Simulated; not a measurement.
# ScSiS4: a trial structure relaxed

The task: take a trial cell of ScSiS4 to zero force and stress.

Computed with an electronic-structure code (DFT PBE, scalar-relativistic, plane waves, PAW, unless a step's input says otherwise).

### Step 1. The structure to begin with

It takes space group F-43m (No. 216, cubic). The conventional cell has a = 7.743 Å, b = 7.743 Å, c = 7.743 Å, α = 90.00°, β = 90.00°, γ = 90.00°. Sc (site symmetry -43m) is surrounded by 12 S at 3.21 Å and 4 Si at 3.35 Å. Si (site symmetry -43m) has 12 S at 3.21 Å and 4 Sc at 3.35 Å in its first shell of neighbours. S (site symmetry 3m) is surrounded by 6 S at 2.72 to 2.75 Å and 3 Si at 3.21 Å and 3 Sc at 3.21 Å.

Coordinates:

```cif
data_structure
_symmetry_space_group_name_H-M 'F-43m'
_symmetry_Int_Tables_number 216
_cell_length_a 7.7430
_cell_length_b 7.7430
_cell_length_c 7.7430
_cell_angle_alpha 90.000
_cell_angle_beta 90.000
_cell_angle_gamma 90.000
_cell_volume 464.23
loop_
_atom_site_label
_atom_site_type_symbol
_atom_site_symmetry_multiplicity
_atom_site_Wyckoff_symbol
_atom_site_fract_x
_atom_site_fract_y
_atom_site_fract_z
_atom_site_occupancy
Sc1 Sc 4 d 0.25000 0.25000 0.75000 1
Si1 Si 4 a 0.00000 0.00000 0.00000 1
S1 S 16 e 0.62578 0.12578 0.87422 1
```

Recipe of the guess: species swapped into a database cell of HoCu4Au (F-43m, No. 216), with Sc on the Ho sites, S on the Cu sites and Si on the Au sites. Its size is a rough estimate.

### Step 2. Probe: one point on a coarse mesh

input.yaml reads:

```yaml
crystal:
  lattice:
    - [0.0, 3.87150352, 3.87150352]
    - [3.87150352, 0.0, 3.87150352]
    - [3.87150352, 3.87150352, 0.0]
  atoms:
    - { symbol: Sc, position: [0.25, 0.25, 0.25] }
    - { symbol: Si, position: [0.0, 0.0, 0.0] }
    - { symbol: S, position: [0.12264591, 0.6257847, 0.6257847] }
    - { symbol: S, position: [0.6257847, 0.12264591, 0.6257847] }
    - { symbol: S, position: [0.6257847, 0.6257847, 0.12264591] }
    - { symbol: S, position: [0.6257847, 0.6257847, 0.6257847] }
basis:
  ecutwfc: 420
kpoints:
  mp_grid: { grid: [4, 4, 4] }
hamiltonian:
  xc: pbe
scf:
  occupations: { method: gaussian, width: 0.1 }
  lower_state_search: "off"
output:
  forces: true
  stress: true
  eigenvalues: true
```

Started as:

```sh
$ dft run input.yaml --threads 1 --pin off --max-ram 2560MiB --backend cpu --events-out ev --progress --plain --runs-dir out
```

The log of the run, shortened:

```text
[...]
SCF converged after 6 iterations
Free energy (F): -6376.317421 eV
[...]
E sigma→0 (E₀):  -6376.298075 eV
Entropy (-TS):   -0.038693 eV (-6.449 meV/atom)
Fermi energy:    8.287762 eV
[...]
--- Forces (eV/Å), atoms counted from 1 ---
  atom   1  Sc    -0.00000000     0.00000000     0.00000000
  atom   2  Si     0.00000000    -0.00000000    -0.00000000
  atom   3  S     -0.12685100     0.12685100     0.12685100
  atom   4  S      0.12685100    -0.12685100     0.12685100
  atom   5  S      0.12685100     0.12685100    -0.12685100
  atom   6  S     -0.12685100    -0.12685100    -0.12685100
[...]
--- Stress (GPa, compression-positive) ---
       -5.211637       0.000000       0.000000
        0.000000      -5.211637      -0.000000
        0.000000      -0.000000      -5.211637
  P = ⅓ Tr σ = -5.2116 GPa (-52.116 kbar)
--- Band table (eV; the first three rows and the last of 8) ---
  k-point 0: bands = ["-42.6792", "-21.2483", "-21.2483", "-21.2483", "-7.5134", "-3.5744", "-3.5744", "-3.5744", "0.3720", "1.7390", "2.4380", "2.4380", "2.4380", "3.8525", "3.8525", "7.6485", "7.6485", "7.6485", "9.0249", "9.0249", "9.0249", "9.9362", "9.9362", "9.9362", "10.0438", "10.0438"]
[...]
```

Run time: 2.3 s. Hardware: 1 thread of Arm Neoverse V1, shared host; peak memory 0.32 GiB.

From the probe: pressure -5.2 GPa, largest force 0.22 eV/Å, gap on this mesh none (metal). A guess like this is first relaxed loosely on the coarse mesh.

### Step 3. Coarse relaxation

Changes to input.yaml since step 2:

```diff
@@ -25 +25,6 @@
   eigenvalues: true
+relax:
+  adjacent_minimum: "off"
+  f_tol: 0.04
+  max_steps: 70
+  cell: { stress_tol: 0.4 }
```

Started as:

```sh
$ dft run input.yaml --threads 1 --pin off --max-ram 2560MiB --backend cpu --events-out ev --progress --plain --runs-dir out
```

The log of the run, shortened:

```text
Warning: RAYON_NUM_THREADS=1 ignored (pool sized by the plan → 1); use --threads N
[...]
Pseudopotentials: kind: paw
Pseudopotential: Sc, paw, valence charge 11, recommended cutoff 420 eV (normal), Sc.paw
Pseudopotential: Si, paw, valence charge 4, recommended cutoff 420 eV (normal), Si.paw
Pseudopotential: S, paw, valence charge 6, recommended cutoff 420 eV (normal), S.paw
Functional definition: PBE
[...]
Crystal: 6 atoms, lattice volume = 116.056 Å³
Basis set: ecut = 420 eV, 2229 PW (Γ), exchange–correlation on 80×80×80 points (8 copies of the dense FFT grid, shifted against one another)
Bands: 26, of which v1, the nominal top of the filled ones, is band 20 counted from 1 (19 counted from 0)
Symmetry: 24 space group operations
Space group: F-43m (ITA 216), of the structure as read, at distance tolerance 4.9e-5 Å
k-points: 8 of 64 (time reversal used)
[...]
--- Band table (eV; the first three rows and the last of 8) ---
[... band rows left out ...]
[...]
--- Relaxed structure (2 steps of the walk, 2 accepted, 1 SCFs on fresh bases) ---
  F+E_penalty+E_count = -6376.50359456 eV   max|allowed force component| = 6.272e-3 eV/Å   (the final SCF, on the basis selected at the relaxed cell)
  cell:  # Å, volume = 105.6550 Å³
    - [-2.038148813158237e-34, 3.752206679906088, 3.752206679906088]
    - [3.752206679906088, -2.8534083384215305e-33, 3.752206679906088]
    - [3.752206679906088, 3.752206679906088, -4.280112507632296e-33]
  atoms:
    - { symbol: Sc, position: [0.25, 0.25, 0.25] }
    - { symbol: Si, position: [1.12018720053802e-19, 1.1201872005380767e-19, -1.120187200538037e-19] }
    - { symbol: S, position: [0.12690946792410684, 0.6243635106919646, 0.6243635106919647] }
    - { symbol: S, position: [0.6243635106919646, 0.12690946792410684, 0.6243635106919647] }
    - { symbol: S, position: [0.6243635106919646, 0.6243635106919646, 0.12690946792410684] }
    - { symbol: S, position: [0.6243635106919646, 0.6243635106919646, 0.6243635106919646] }
```

Wall time 8.3 s (1 thread of Arm Neoverse V1, shared host); peak memory 0.34 GiB.

Step by step:

```
step  E - E(step 1) (eV/cell)  largest force component (eV/Å)  pressure (GPa)  volume (Å³)
   1                   0.0000                          0.1269           -5.21       116.06
   2                  -0.1868                          0.0063            0.25       105.66
   3                  -0.1862                          0.0063            0.25       105.66
```

Step 1 is the start. Step 3 repeats the geometry before it on a plane-wave basis chosen anew for that cell, so its energy need not be comparable with the rows above.

Lengths and angles in the start's conventional setting:

|  | before | after | change |
| --- | --- | --- | --- |
| a (Å) | 7.743 | 7.504 | -3.1 % |
| b (Å) | 7.743 | 7.504 | -3.1 % |
| c (Å) | 7.743 | 7.504 | -3.1 % |
| volume (Å³/atom) | 19.34 | 17.61 | -9.0 % |
| shortest distance (Å) | 2.720 | 2.640 | -3.0 % |
| space group (0.01 Å) | F-43m | F-43m | same |

Forces and stress were held to the start's 24 operations: a distortion of lower symmetry was not tested.

### Step 4. Spin check on a coarse mesh

input.yaml reads:

```yaml
crystal:
  lattice:
    - [0.0, 3.7522066799, 3.7522066799]
    - [3.7522066799, 0.0, 3.7522066799]
    - [3.7522066799, 3.7522066799, 0.0]
  atoms:
    - { symbol: Sc, position: [0.75, 0.75, 0.75], spin: 1.0 }
    - { symbol: Si, position: [0.0, 0.0, 0.0] }
    - { symbol: S, position: [0.3756364893, 0.3756364893, 0.8730905321] }
    - { symbol: S, position: [0.8730905321, 0.3756364893, 0.3756364893] }
    - { symbol: S, position: [0.3756364893, 0.3756364893, 0.3756364893] }
    - { symbol: S, position: [0.3756364893, 0.8730905321, 0.3756364893] }
basis:
  ecutwfc: 420
kpoints:
  mp_grid: { grid: [4, 4, 4] }
hamiltonian:
  xc: pbe
scf:
  occupations: { method: gaussian, width: 0.1 }
  lower_state_search: "off"
output:
  forces: true
  stress: true
  eigenvalues: true
  populations: true
magnetization:
  spin_polarized: true
```

Started as:

```sh
$ dft run input.yaml --threads 1 --pin off --max-ram 2560MiB --backend cpu --events-out ev --progress --plain --runs-dir out
```

The log of the run, shortened:

```text
[...]
SCF converged after 17 iterations
Magnetization: 0.0000 μB (19.5000 up, 19.5000 down)
Absolute magnetization: 0.0000 μB (∫|ρ↑−ρ↓|, with the PAW one-centre terms)
Spin contamination: 0.0000 ħ² per cell (⟨S²⟩ above its minimum at these occupations)
Per-site moments (μB) at R_I (Å): [(8.522365300567518e-6, 1.2827660719902931), (1.0790011973487043e-5, 1.2839542020183303), (9.88003364843775e-7, 1.0888766070411346), (9.880033648377982e-7, 1.0888766070411346), (9.880033648659186e-7, 1.0888766070411346), (9.880033645820874e-7, 1.0888766070411346)]
Free energy (F): -6376.503595 eV
[...]
E sigma→0 (E₀):  -6376.487266 eV
Entropy (-TS):   -0.032656 eV (-5.443 meV/atom)
Fermi energy:    9.558129 eV
[...]
--- Forces (eV/Å), atoms counted from 1 ---
  atom   1  Sc     0.00000000    -0.00000000     0.00000000
  atom   2  Si    -0.00000000     0.00000000     0.00000000
  atom   3  S     -0.00627245    -0.00627245     0.00627245
  atom   4  S      0.00627245    -0.00627245    -0.00627245
  atom   5  S      0.00627245     0.00627245     0.00627245
  atom   6  S     -0.00627245     0.00627245    -0.00627245
[...]
--- Stress (GPa, compression-positive) ---
        0.245642      -0.000000       0.000000
        0.000000       0.245642      -0.000000
        0.000000      -0.000000       0.245642
  P = ⅓ Tr σ = 0.2456 GPa (2.456 kbar)
--- Band table (eV; the first three rows and the last of 16) ---
[... band rows left out ...]
[...]
--- Löwdin populations: 6 sites ---
  site symbol       q [e]    m [muB]
     0     Sc     10.2204     0.0000
     1     Si      4.0505     0.0000
     2      S      6.0700     0.0000
     3      S      6.0700     0.0000
     4      S      6.0700     0.0000
     5      S      6.0700     0.0000
  spilling = 0.011514 (of n_electrons = 39.000000)
```

Wall time 10 s (1 thread of Arm Neoverse V1, shared host); peak memory 0.34 GiB.

Per atom:

| atom | Löwdin electrons |
| --- | --- |
| Sc1 | 10.22 |
| Si2 | 4.05 |
| S3 | 6.07 |
| S4 | 6.07 |
| S5 | 6.07 |
| S6 | 6.07 |

The Löwdin counts miss 0.45 of the 39 electrons, which the atomic orbitals do not span, so they are no charges.

The same cell is solved with trial moments on Sc. The largest site moment that stays is 0.00 μB and the cell's total 0.00 μB. The workflow keeps spin only above 0.25 μB on a site, so the next run goes without spin.

(Continued in part 2 of 2.)
